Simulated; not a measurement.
# Bi2Te2Se: response properties

The task, for Bi2Te2Se: relax to small forces and stress, get the zone-centre modes, read the electric field gradients at the nuclei and compute the elastic constants.

Computed with an electronic-structure code (DFT LDA, scalar-relativistic, plane waves, PAW, unless a step's input says otherwise).

2 further runs of the same task are left out: 2 set aside as unsound or not needed.

**Experimental background.**

From “Low carrier concentration crystals of the topological insulator Bi2Te2Se”, 2011, arxiv:1112.1648, for a powder of Bi2Te2Se at 300 K: lattice constant a 4.3067 ± 0.0001 Å; lattice constant c 30.0509 ± 0.0013 Å.

How close the calculation comes is told below.

## (1) Starting point

Symmetry: R-3m, No. 166, trigonal system. The conventional cell has a = 4.261 Å, b = 4.261 Å, c = 29.379 Å, α = 90.00°, β = 90.00°, γ = 120.00°. Bi (site symmetry 3m) is surrounded by 3 Te at 3.02 Å and 3 Se at 3.05 Å. Te (site symmetry 3m) is surrounded by 3 Bi at 3.02 Å. Se (site symmetry -3m) has 6 Bi at 3.05 Å as nearest neighbours.

Structure file:

```cif
data_structure
_symmetry_space_group_name_H-M 'R-3m:H'
_symmetry_Int_Tables_number 166
_cell_length_a 4.2612
_cell_length_b 4.2612
_cell_length_c 29.3791
_cell_angle_alpha 90.000
_cell_angle_beta 90.000
_cell_angle_gamma 120.000
_cell_volume 461.98
loop_
_atom_site_label
_atom_site_type_symbol
_atom_site_symmetry_multiplicity
_atom_site_Wyckoff_symbol
_atom_site_fract_x
_atom_site_fract_y
_atom_site_fract_z
_atom_site_occupancy
Bi1 Bi 6 c 0.66667 0.33333 0.93854 1
Te1 Te 6 c 0.33333 0.66667 0.87868 1
Se1 Se 3 a 0.00000 0.00000 0.00000 1
```

It goes back to an entry of the Materials Project.

This cell was relaxed beforehand with the same method: volume 30.80 Å³/atom, gap on the mesh 0.07 eV.

## (2) Tight relaxation for the response runs

Response functions are second derivatives at a minimum, so forces and stress are first brought close to zero on the mesh and occupations that the response runs use.

Contents of input.yaml:

```yaml
crystal:
  lattice:
    - [2.1305764737, 1.2300889006, 9.7930242363]
    - [-2.1305764737, 1.2300889006, 9.7930242363]
    - [0.0, -2.4601778012, 9.7930242363]
  atoms:
    - { symbol: Bi, position: [0.6052038228, 0.6052038228, 0.6052038228] }
    - { symbol: Bi, position: [0.3947961772, 0.3947961772, 0.3947961772] }
    - { symbol: Te, position: [0.2120164727, 0.2120164727, 0.2120164727] }
    - { symbol: Te, position: [0.7879835273, 0.7879835273, 0.7879835273] }
    - { symbol: Se, position: [0.0, 0.0, 0.0] }
basis:
  ecutwfc: 420
kpoints:
  mp_grid: { grid: [12, 12, 12] }
hamiltonian:
  xc: lda
scf:
  occupations: { method: gaussian, width: 0.01 }
output:
  forces: true
  stress: true
  eigenvalues: true
relax:
  adjacent_minimum: "off"
  f_tol: 0.001
  max_steps: 60
  cell: { stress_tol: 0.01 }
```

Command:

```bash
dft run input.yaml --threads 2 --pin off --max-ram 6144MiB --backend cpu --events-out ev --progress --plain --runs-dir out
```

Log:

```text
Warning: RAYON_NUM_THREADS=2 ignored (pool sized by the plan → 2); use --threads N
basis.fft_grid_basis auto: the FFT boxes are laid along the combinations [[1, 0, -1], [0, 1, -1], [0, 0, 1]] of the cell's own vectors, 4.261, 4.261 and 10.097 Å long. The dense box has 30×30×72 points. Along the cell's own vectors, as sized, it would have 72×72×72, 5.76 times as many. Of the 12 symmetry operations that the crystal satisfies within crystal.symmetry.tolerance (time reversal apart; of a slab, those that keep its plane) the dense box along the cell's own vectors carries 12, and the one as laid loses 8 of those. basis.fft_grid_basis: typed keeps the cell's own vectors: state it where this run's energies or levels are differenced outside the engine with another run's, or held beside a run that keeps those vectors.
Engine: dft, x86_64-unknown-linux-gnu
Pseudopotentials: kind: paw
Pseudopotential: Bi, paw, valence charge 15, recommended cutoff 420 eV (normal), Bi.paw
Pseudopotential: Te, paw, valence charge 16, recommended cutoff 420 eV (normal), Te.paw
Pseudopotential: Se, paw, valence charge 16, recommended cutoff 420 eV (normal), Se.paw
Functional definition: SPW92
  exchange = slater_x
  correlation = pw_c
Crystal: 5 atoms, lattice volume = 153.993 Å³
Basis set: ecut = 420 eV, 2985 PW (Γ), FFT grids on a1−a3, a2−a3, a3
Bands: 47, of which v1, the nominal top of the filled ones, is band 39 counted from 1 (38 counted from 0)
Symmetry: 12 space group operations
Space group: R-3m (ITA 166), of the structure as read, at distance tolerance 5.4e-5 Å
k-points: 189 of 1728
Non-local potential: Bi, projectors of the file, l = 0: 2, l = 1: 2, l = 2: 2, l = 3: 2
Non-local potential: Te, projectors of the file, l = 0: 2, l = 1: 2, l = 2: 2, l = 3: 2
Non-local potential: Se, projectors of the file, l = 0: 2, l = 1: 2, l = 2: 3, l = 3: 1
PAW form: soft (Blöchl's): semilocal exchange-correlation on the pseudo side does not see the compensation charge
PAW frozen core: Bi, regenerated for the run's functional, and the local potential with it (the file was generated under x = pbe(κ = 0.804, μ = 0.2195149727645171), c = pbe(β = 0.06672455060314922))
PAW frozen core: Te, regenerated for the run's functional, and the local potential with it (the file was generated under x = pbe(κ = 0.804, μ = 0.2195149727645171), c = pbe(β = 0.06672455060314922))
PAW frozen core: Se, regenerated for the run's functional, and the local potential with it (the file was generated under x = pbe(κ = 0.804, μ = 0.2195149727645171), c = pbe(β = 0.06672455060314922))
PAW one-centre angular grid: Bi, 590 points (default); XC on 64 Gauss nodes
PAW one-centre angular grid: Te, 590 points (default); XC on 64 Gauss nodes
PAW one-centre angular grid: Se, 590 points (default); XC on 64 Gauss nodes
Initial density: superposition of atomic densities (neutral atoms: chi_scale 0, normalization atom), corrected by the library's trained network
Initial wavefunctions: pseudopotential atomic-orbital guess
Functional: x = slater, c = lda
SCF iter   1: F=—  HF=-43210.797403 eV  |F-HF|=—  |Δ(HF+E_count)|=         —  Δρ=4.21e-3  dr2=3.49e-2  ethr=1.77e-3  ⟨swp⟩=8.3  Hψ=38504  notcnv=0
preconditioner: auto → Resta (q_TF=auto, 2.436 Å⁻¹)  ε∞=4.2  [insulator: Δε(μ)=0.097 eV  Ē_g=8.852 eV  σ=0.010 eV  W_gap=1.00  n_scr=42 (ndim 8)  ℏωp=15.8 eV  f_vac=0.013  D(μ)=0.00/eV (n_scr^D=0)  ε∞_Penn≈4.2]
SCF iter   2: F=—  HF=-43210.789479 eV  |F-HF|=—  |Δ(HF+E_count)|=   7.92e-3  Δρ=2.24e-3  dr2=6.85e-3  ethr=4.47e-5  ⟨swp⟩=3.2  Hψ=13828  notcnv=0  defer=329
SCF iter   3: F=—  HF=-43210.788474 eV  |F-HF|=—  |Δ(HF+E_count)|=   1.01e-3  Δρ=1.12e-3  dr2=2.03e-3  ethr=8.78e-6  ⟨swp⟩=3.1  Hψ=13432  notcnv=0  defer=329
SCF iter   4: F=—  HF=-43210.788140 eV  |F-HF|=—  |Δ(HF+E_count)|=   3.34e-4  Δρ=1.97e-4  dr2=7.74e-5  ethr=2.61e-6  ⟨swp⟩=2.4  Hψ=12503  notcnv=0  defer=329
SCF iter   5: F=—  HF=-43210.788131 eV  |F-HF|=—  |Δ(HF+E_count)|=   8.97e-6  Δρ=5.49e-5  dr2=5.78e-6  ethr=9.92e-8  ⟨swp⟩=2.0  Hψ=15932  notcnv=0  defer=329
SCF iter   6: F=—  HF=-43210.788130 eV  |F-HF|=—  |Δ(HF+E_count)|=   1.26e-6  Δρ=1.58e-5  dr2=2.66e-7  ethr=7.41e-9  ⟨swp⟩=2.0  Hψ=15925  notcnv=0  defer=329
SCF iter   7: F=-43210.788130 eV  HF=-43210.788130 eV  |F-HF|=1.19e-8  |Δ(HF+E_count)|=   2.61e-8  Δρ=4.34e-6  dr2=3.33e-8  ethr=1.28e-10  ⟨swp⟩=10.8  Hψ=45536  notcnv=0
SCF 1 converged in 7 iterations: F = -43210.788130 eV  dr2 = 3.33e-8
relax step   1: F+E_penalty+E_count = -43210.78812968 eV  Δ(F+E_penalty+E_count) = +0.000e0 eV  max|allowed force component| = 3.392e-4 eV/Å  Δτ_max = 0.0000 Å  P = -0.009 GPa  Ω = 153.993 Å³  (7 SCF iters, dr2 threshold 1.00e-7 eV, accepted)
Crystal: 5 atoms, lattice volume = 153.951 Å³
Initial density: handed on by an earlier stage of this run
Initial wavefunctions: those handed on with the density
iter 1 solved again at ethr=2.20e-9 eV; its pass at ethr=3.10e-3 eV (dr2=1.71e-6 eV) is discarded
SCF iter   1: F=—  HF=-43210.788140 eV  |F-HF|=—  |Δ(HF+E_count)|=         —  Δρ=1.26e-5  dr2=1.44e-6  ethr=2.20e-9  ⟨swp⟩=3.0  Hψ=44132  notcnv=0
preconditioner: auto → Resta (q_TF=auto, 2.436 Å⁻¹)  ε∞=4.2  [insulator: Δε(μ)=0.072 eV  Ē_g=8.856 eV  σ=0.010 eV  W_gap=1.00  n_scr=42 (ndim 8)  ℏωp=15.8 eV  f_vac=0.011  D(μ)=0.00/eV (n_scr^D=0)  ε∞_Penn≈4.2]
SCF iter   2: F=—  HF=-43210.788140 eV  |F-HF|=—  |Δ(HF+E_count)|=   1.58e-7  Δρ=6.98e-6  dr2=2.23e-7  ethr=1.85e-9  ⟨swp⟩=1.5  Hψ=9378  notcnv=0
SCF iter   3: F=—  HF=-43210.788140 eV  |F-HF|=—  |Δ(HF+E_count)|=   2.81e-8  Δρ=4.05e-6  dr2=4.03e-8  ethr=2.85e-10  ⟨swp⟩=1.2  Hψ=9061  notcnv=0
SCF iter   4: F=—  HF=-43210.788140 eV  |F-HF|=—  |Δ(HF+E_count)|=   6.83e-9  Δρ=1.11e-6  dr2=3.41e-9  ethr=5.16e-11  ⟨swp⟩=2.1  Hψ=10383  notcnv=0
SCF iter   5: F=-43210.788140 eV  HF=-43210.788140 eV  |F-HF|=2.91e-11  |Δ(HF+E_count)|=  4.73e-10  Δρ=3.45e-7  dr2=2.09e-10  ethr=1.00e-12  ⟨swp⟩=5.4  Hψ=35857  notcnv=0
SCF 2 converged in 5 iterations: F = -43210.788140 eV  dr2 = 2.09e-10
relax step   2: F+E_penalty+E_count = -43210.78813975 eV  Δ(F+E_penalty+E_count) = -1.007e-5 eV  max|allowed force component| = 1.754e-3 eV/Å  Δτ_max = 0.0002 Å  P = +0.006 GPa  Ω = 153.951 Å³  energy of the carried Pulay correction = +8.534e-6 eV  (5 SCF iters, dr2 threshold 5.30e-10 eV, accepted)
Crystal: 5 atoms, lattice volume = 153.945 Å³
iter 1 solved again at ethr=6.77e-10 eV; its pass at ethr=3.10e-3 eV (dr2=5.28e-7 eV) is discarded
SCF iter   1: F=—  HF=-43210.788142 eV  |F-HF|=—  |Δ(HF+E_count)|=         —  Δρ=1.50e-5  dr2=5.42e-7  ethr=6.77e-10  ⟨swp⟩=3.0  Hψ=41723  notcnv=0
preconditioner: auto → Resta (q_TF=auto, 2.436 Å⁻¹)  ε∞=4.2  [insulator: Δε(μ)=0.073 eV  Ē_g=8.856 eV  σ=0.010 eV  W_gap=1.00  n_scr=42 (ndim 8)  ℏωp=15.8 eV  f_vac=0.011  D(μ)=0.00/eV (n_scr^D=0)  ε∞_Penn≈4.2]
SCF iter   2: F=—  HF=-43210.788142 eV  |F-HF|=—  |Δ(HF+E_count)|=   6.53e-8  Δρ=7.57e-6  dr2=1.11e-7  ethr=6.77e-10  ⟨swp⟩=1.7  Hψ=9571  notcnv=0
SCF iter   3: F=—  HF=-43210.788142 eV  |F-HF|=—  |Δ(HF+E_count)|=   1.50e-8  Δρ=4.40e-6  dr2=3.66e-8  ethr=1.43e-10  ⟨swp⟩=2.3  Hψ=15054  notcnv=0
SCF iter   4: F=—  HF=-43210.788142 eV  |F-HF|=—  |Δ(HF+E_count)|=   5.15e-9  Δρ=5.65e-7  dr2=6.94e-10  ethr=4.70e-11  ⟨swp⟩=2.0  Hψ=10662  notcnv=0
SCF iter   5: F=-43210.788142 eV  HF=-43210.788142 eV  |F-HF|=2.91e-11  |Δ(HF+E_count)|=  7.28e-12  Δρ=2.21e-7  dr2=7.30e-11  ethr=1.00e-12  ⟨swp⟩=5.2  Hψ=34649  notcnv=0
SCF 3 converged in 5 iterations: F = -43210.788142 eV  dr2 = 7.30e-11
relax step   3: F+E_penalty+E_count = -43210.78814180 eV  Δ(F+E_penalty+E_count) = -2.050e-6 eV  max|allowed force component| = 3.239e-4 eV/Å  Δτ_max = 0.0006 Å  P = +0.002 GPa  Ω = 153.945 Å³  energy of the carried Pulay correction = +9.682e-6 eV  (5 SCF iters, dr2 threshold 1.92e-10 eV, accepted)
Initial wavefunctions: pseudopotential atomic-orbital guess (no wavefunctions were taken with the density)
iter 1 solved again at ethr=1.39e-7 eV; its pass at ethr=3.10e-3 eV (dr2=1.09e-4 eV) is discarded
SCF iter   1: F=—  HF=-43210.788131 eV  |F-HF|=—  |Δ(HF+E_count)|=         —  Δρ=1.11e-6  dr2=1.16e-9  ethr=1.39e-7  ⟨swp⟩=4.1  Hψ=65195  notcnv=0
eigensolver tolerance schedule: the retry pair's looser diagonalisation over-reported the residual by 93367.50 of it (diagonalisation noise at an unbounded share of the residual, at the tolerance the schedule requests for it); recorded, not acted on — ethr = c·dr2/N_el stays at c = 1.0e-1
SCF iter   2: F=—  HF=-43210.788132 eV  |F-HF|=—  |Δ(HF+E_count)|=   1.07e-6  Δρ=7.12e-7  dr2=6.21e-10  ethr=1.49e-12  ⟨swp⟩=4.4  Hψ=29512  notcnv=0
SCF iter   3: F=—  HF=-43210.788132 eV  |F-HF|=—  |Δ(HF+E_count)|=  2.98e-10  Δρ=4.61e-7  dr2=1.96e-10  ethr=1.00e-12  ⟨swp⟩=2.0  Hψ=15086  notcnv=0
SCF iter   4: F=—  HF=-43210.788132 eV  |F-HF|=—  |Δ(HF+E_count)|=  1.16e-10  Δρ=2.08e-7  dr2=8.49e-11  ethr=1.00e-12  ⟨swp⟩=1.0  Hψ=8967  notcnv=0
SCF iter   5: F=—  HF=-43210.788132 eV  |F-HF|=—  |Δ(HF+E_count)|=  3.64e-11  Δρ=3.21e-8  dr2=2.48e-12  ethr=1.00e-12  ⟨swp⟩=1.0  Hψ=8883  notcnv=0
SCF iter   6: F=-43210.788132 eV  HF=-43210.788132 eV  |F-HF|=7.28e-12  |Δ(HF+E_count)|=  7.28e-12  Δρ=7.26e-9  dr2=1.16e-13  ethr=1.00e-12  ⟨swp⟩=6.0  Hψ=36216  notcnv=0
SCF 4 converged in 6 iterations: F = -43210.788132 eV  dr2 = 1.16e-13
relax step   4: F+E_penalty+E_count = -43210.78813233 eV  Δ(F+E_penalty+E_count) = +9.462e-6 eV  max|allowed force component| = 3.252e-4 eV/Å  Δτ_max = 0.0000 Å  P = +0.002 GPa  Ω = 153.945 Å³  stress off target by 3.05e-3 GPa  SCF on the basis re-selected at this cell (its energy is not comparable with the rows above)  (6 SCF iters)
basis re-selected at this cell: Δ(F+E_penalty+E_count) = +9.462e-6 eV, ΔP = +0.000 GPa vs the last step (what re-selecting the basis moved, of the pressure what is left beyond the Pulay correction that the steps carried, after the strain that the cell walked since its last selection, with what the two solves' SCF thresholds leave and, on support functions, any second-order correction that the steps lacked; it is no measure of the basis error at this ecutwfc). This SCF's stress stands 3.05e-3 GPa from its target on what of the cell is left free (relax.cell.stress_tol is 1.00e-2 GPa) and its largest allowed force component is 3.25e-4 eV/Å (relax.f_tol is 1.00e-3 eV/Å): within both
SCF converged after 6 iterations
Free energy (F): -43210.788132 eV
Harris-Foulkes:  -43210.788132 eV  (|F-HF|=7.28e-12)
Internal energy: -43210.788132 eV  (E = F + TS)
E sigma→0 (E₀):  -43210.788132 eV
Fermi energy:    9.584211 eV
--- Per-component energies (eV) ---
  E_band       = -1087.032122
  E_kinetic    = 1089.229763
  E_local      = -8060.261170  (includes V_loc(G=0)·N_el)
  E_nonlocal   = -68.493815
  E_hartree    = 3840.914849
  E_xc         = -654.860349
  E_vxc        = -600.526400  (∫ρ·V_xc dr)
  E_paw        = -31551.613125  (= ΣΔE_a)
  E_vpaw       = -1128.808123  (= ΣTr[D̂ρ^β])
  E_aug_tail   = -0.002087  (compensation charges beyond the density's cutoff)
  E_ewald      = -7809.267113
  E_core_change = 3.564915  (= ΣΔE_core)
  E_smearing   = -0.000000  (= −TS)
  E_closure    = 0.000000  (closes the sum)
  Σ components = -43210.788132   (vs F -43210.788132, Δ=0.00e0)
--- Forces (eV/Å), atoms counted from 1 ---
  atom   1  Bi     0.00000000     0.00000000     0.00032525
  atom   2  Bi    -0.00000000    -0.00000000    -0.00032525
  atom   3  Te     0.00000000     0.00000000    -0.00017798
  atom   4  Te    -0.00000000    -0.00000000     0.00017798
  atom   5  Se    -0.00000000     0.00000000     0.00000000
  max |Σ_I F_I| component: 2.89e-19 eV/Å
--- Stress (GPa, compression-positive) ---
        0.003046       0.000000       0.000000
        0.000000       0.003046       0.000000
        0.000000       0.000000      -0.000485
  P = ⅓ Tr σ = 0.0019 GPa (0.019 kbar)
--- Band table (eV; the first three rows and the last of 189) ---
  k-point 0: bands = ["-38.1263", "-38.1252", "-38.1252", "-38.1149", "-38.1149", "-27.0599", "-27.0599", "-27.0542", "-27.0526", "-27.0516", "-27.0516", "-27.0478", "-27.0478", "-27.0458", "-27.0458", "-13.5128", "-13.5128", "-13.5091", "-13.5091", "-13.4965", "-13.4944", "-13.4938", "-13.4938", "-13.4877", "-13.4877", "-4.7385", "-3.3686", "-2.7500", "0.6118", "0.6763", "7.0332", "7.3019", "7.3019", "7.5023", "7.9893", "7.9893", "8.6203", "8.6203", "9.5479", "9.6206", "10.3340", "10.3340", "11.5303", "11.9061", "11.9061", "15.0470", "15.0546"]
  k-point 1: bands = ["-38.1263", "-38.1252", "-38.1252", "-38.1149", "-38.1149", "-27.0600", "-27.0599", "-27.0541", "-27.0528", "-27.0515", "-27.0514", "-27.0478", "-27.0477", "-27.0458", "-27.0457", "-13.5138", "-13.5118", "-13.5099", "-13.5082", "-13.4959", "-13.4949", "-13.4936", "-13.4930", "-13.4882", "-13.4875", "-4.6795", "-3.3121", "-2.7054", "0.5172", "0.6682", "6.5320", "6.9824", "7.1159", "7.6014", "8.0174", "8.1153", "8.3470", "8.4168", "8.9835", "10.2371", "10.6631", "11.0502", "11.6033", "11.6976", "11.8524", "14.5861", "14.9009"]
  k-point 2: bands = ["-38.1263", "-38.1252", "-38.1252", "-38.1149", "-38.1149", "-27.0600", "-27.0598", "-27.0537", "-27.0534", "-27.0515", "-27.0512", "-27.0477", "-27.0473", "-27.0458", "-27.0455", "-13.5169", "-13.5121", "-13.5093", "-13.5060", "-13.4967", "-13.4938", "-13.4927", "-13.4913", "-13.4887", "-13.4868", "-4.5058", "-3.1478", "-2.5766", "0.2701", "0.5890", "6.0091", "6.2552", "6.7740", "6.7761", "7.8393", "8.0541", "8.3009", "8.4653", "8.8635", "10.7005", "11.2072", "11.2208", "11.6176", "11.8034", "12.5244", "13.8963", "14.8068"]
  k-point 188: bands = ["-38.1263", "-38.1252", "-38.1252", "-38.1149", "-38.1149", "-27.0600", "-27.0600", "-27.0542", "-27.0526", "-27.0515", "-27.0515", "-27.0478", "-27.0478", "-27.0458", "-27.0458", "-13.5128", "-13.5128", "-13.5091", "-13.5091", "-13.4964", "-13.4945", "-13.4938", "-13.4938", "-13.4877", "-13.4877", "-4.6909", "-3.6706", "-2.2841", "-0.2923", "1.4478", "6.6160", "7.2918", "7.2918", "8.0523", "8.2516", "8.2516", "8.2579", "8.2579", "8.7898", "10.4154", "10.7944", "10.7944", "11.3049", "11.4511", "11.4511", "14.5485", "15.3973"]
--- Relaxed structure (3 steps of the walk, 3 accepted, 1 SCFs on fresh bases) ---
  F+E_penalty+E_count = -43210.78813233 eV   max|allowed force component| = 3.252e-4 eV/Å   (the final SCF, on the basis selected at the relaxed cell)
  cell:  # Å, volume = 153.9451 Å³
    - [2.130554428557338, 1.2300761728507281, 9.790163178714147]
    - [-2.130554428557338, 1.2300761728507281, 9.790163178714147]
    - [1.4269245717041253e-33, -2.4601523457014562, 9.790163178714147]
  atoms:
    - { symbol: Bi, position: [0.6051923796307006, 0.6051923796307006, 0.6051923796307006] }
    - { symbol: Bi, position: [0.3948076203692992, 0.3948076203692992, 0.3948076203692992] }
    - { symbol: Te, position: [0.21199038761549194, 0.21199038761549194, 0.21199038761549194] }
    - { symbol: Te, position: [0.788009612384508, 0.788009612384508, 0.788009612384508] }
    - { symbol: Se, position: [-7.38077871434702e-22, -7.38077871434674e-22, -7.380778714347128e-22] }
```

Wall time 2 min (2 threads of AMD EPYC 7R32 (Zen 2), shared host); peak memory 1.2 GiB.

The steps of the relaxation:

```csv
step,energy from step 1 (eV/cell),largest force component (eV/Å),pressure (GPa),volume (Å³)
1,0.0000,0.0003,-0.01,153.99
2,0.0000,0.0018,0.01,153.95
3,0.0000,0.0003,0.00,153.95
4,0.0000,0.0003,0.00,153.95
```

Step 1 is the start. Step 4 repeats the geometry before it on a plane-wave basis chosen anew for that cell, so its energy need not be comparable with the rows above.

Lengths and angles in the start's conventional setting:

|  | before | after | change |
| --- | --- | --- | --- |
| a (Å) | 4.261 | 4.261 | 0.0 % |
| b (Å) | 4.261 | 4.261 | 0.0 % |
| c (Å) | 29.379 | 29.370 | 0.0 % |
| volume (Å³/atom) | 30.80 | 30.79 | 0.0 % |
| shortest distance (Å) | 3.024 | 3.024 | 0.0 % |
| space group (0.01 Å) | R-3m | R-3m | same |

Forces and stress were held to the start's 12 operations: a distortion of lower symmetry was not tested.

## (3) Linear response at Γ

Contents of input.yaml:

```yaml
crystal:
  lattice:
    - [2.1305544286, 1.2300761729, 9.7901631787]
    - [-2.1305544286, 1.2300761729, 9.7901631787]
    - [0.0, -2.4601523457, 9.7901631787]
  atoms:
    - { symbol: Bi, position: [0.6051923796, 0.6051923796, 0.6051923796] }
    - { symbol: Bi, position: [0.3948076204, 0.3948076204, 0.3948076204] }
    - { symbol: Te, position: [0.2119903876, 0.2119903876, 0.2119903876] }
    - { symbol: Te, position: [0.7880096124, 0.7880096124, 0.7880096124] }
    - { symbol: Se, position: [0.0, 0.0, 0.0] }
basis:
  ecutwfc: 420
kpoints:
  mp_grid: { grid: [12, 12, 12] }
hamiltonian:
  xc: lda
scf:
  occupations: { method: gaussian, width: 0.01 }
output:
  eigenvalues: true
phonons:
  method: dfpt
  eigenvectors: true
```

Command:

```bash
dft run input.yaml --threads 2 --pin off --max-ram 6144MiB --backend cpu --events-out ev --progress --plain --runs-dir out
```

Log:

```text
Warning: RAYON_NUM_THREADS=2 ignored (pool sized by the plan → 2); use --threads N
[... 8 set-up lines as earlier in the session ...]
Crystal: 5 atoms, lattice volume = 153.945 Å³
Basis set: ecut = 420 eV, 2985 PW (Γ), exchange–correlation on 144×144×144 points (8 copies of the dense FFT grid, shifted against one another)
Bands: 47, of which v1, the nominal top of the filled ones, is band 39 counted from 1 (38 counted from 0)
[... 1 set-up line as earlier in the session ...]
k-points: 476 of 1728 (irreducible under 2 space group operations, time reversal used)
[... 13 set-up lines as earlier in the session ...]
SCF iter   1: F=—  HF=-43210.797481 eV  |F-HF|=—  |Δ(HF+E_count)|=         —  Δρ=4.20e-3  dr2=3.47e-2  ethr=1.77e-3  ⟨swp⟩=8.2  Hψ=96961  notcnv=0
preconditioner: auto → Resta (q_TF=auto, 2.436 Å⁻¹)  ε∞=4.2  [insulator: Δε(μ)=0.098 eV  Ē_g=8.853 eV  σ=0.010 eV  W_gap=1.00  n_scr=42 (ndim 8)  ℏωp=15.8 eV  f_vac=0.013  D(μ)=0.00/eV (n_scr^D=0)  ε∞_Penn≈4.2]
SCF iter   2: F=—  HF=-43210.789599 eV  |F-HF|=—  |Δ(HF+E_count)|=   7.88e-3  Δρ=2.24e-3  dr2=6.80e-3  ethr=4.45e-5  ⟨swp⟩=3.1  Hψ=34472  notcnv=0  defer=828
SCF iter   3: F=—  HF=-43210.788600 eV  |F-HF|=—  |Δ(HF+E_count)|=   9.99e-4  Δρ=1.12e-3  dr2=2.04e-3  ethr=8.72e-6  ⟨swp⟩=3.1  Hψ=34034  notcnv=0  defer=828
SCF iter   4: F=—  HF=-43210.788266 eV  |F-HF|=—  |Δ(HF+E_count)|=   3.34e-4  Δρ=1.97e-4  dr2=7.77e-5  ethr=2.61e-6  ⟨swp⟩=2.4  Hψ=32440  notcnv=0  defer=828
SCF iter   5: F=—  HF=-43210.788251 eV  |F-HF|=—  |Δ(HF+E_count)|=   1.58e-5  Δρ=5.48e-5  dr2=5.91e-6  ethr=9.96e-8  ⟨swp⟩=2.0  Hψ=40114  notcnv=0  defer=828
SCF iter   6: F=—  HF=-43210.788134 eV  |F-HF|=—  |Δ(HF+E_count)|=   1.16e-4  Δρ=1.59e-5  dr2=2.71e-7  ethr=7.57e-9  ⟨swp⟩=2.0  Hψ=40108  notcnv=0  defer=828
SCF iter   7: F=—  HF=-43210.788134 eV  |F-HF|=—  |Δ(HF+E_count)|=   2.70e-8  Δρ=4.37e-6  dr2=3.43e-8  ethr=3.47e-10  ⟨swp⟩=2.0  Hψ=40074  notcnv=0  defer=828
SCF iter   8: F=—  HF=-43210.788134 eV  |F-HF|=—  |Δ(HF+E_count)|=   1.91e-9  Δρ=1.10e-6  dr2=3.14e-9  ethr=4.40e-11  ⟨swp⟩=2.0  Hψ=40108  notcnv=0  defer=828
SCF iter   9: F=—  HF=-43210.788134 eV  |F-HF|=—  |Δ(HF+E_count)|=  4.87e-10  Δρ=2.68e-7  dr2=1.23e-10  ethr=4.02e-12  ⟨swp⟩=2.2  Hψ=27777  notcnv=0  defer=828
SCF iter  10: F=-43210.788134 eV  HF=-43210.788134 eV  |F-HF|=0.00e0  |Δ(HF+E_count)|=  1.46e-11  Δρ=6.20e-8  dr2=8.03e-12  ethr=1.00e-12  ⟨swp⟩=11.8  Hψ=139960  notcnv=0
SCF 1 converged in 10 iterations: F = -43210.788134 eV  dr2 = 8.03e-12
DFPT response loops at Γ: preconditioner auto → Resta (q_TF=auto, 2.436 Å⁻¹)  ε∞=28.7 (no band partly filled); β = 1.00, the filter's whole step (`scf.mixing.beta` (0.50) is not read by the response loops at its default; to damp them type it under 1.00, their step now; it binds the ground state too); Broyden in place of MSR1
the response loops of the zone centre start from zero, take more passes and end by a threshold: the memory limit or budget leaves too little room for the subspace of the ground state's own states beside the solves, or none could be made (phonons.method)
```

Run time: 26 min. Hardware: 2 threads of AMD EPYC 7R32 (Zen 2), shared host.

Time ran out before the run ended; nothing from it is used below.

[end of part 1 of 3]
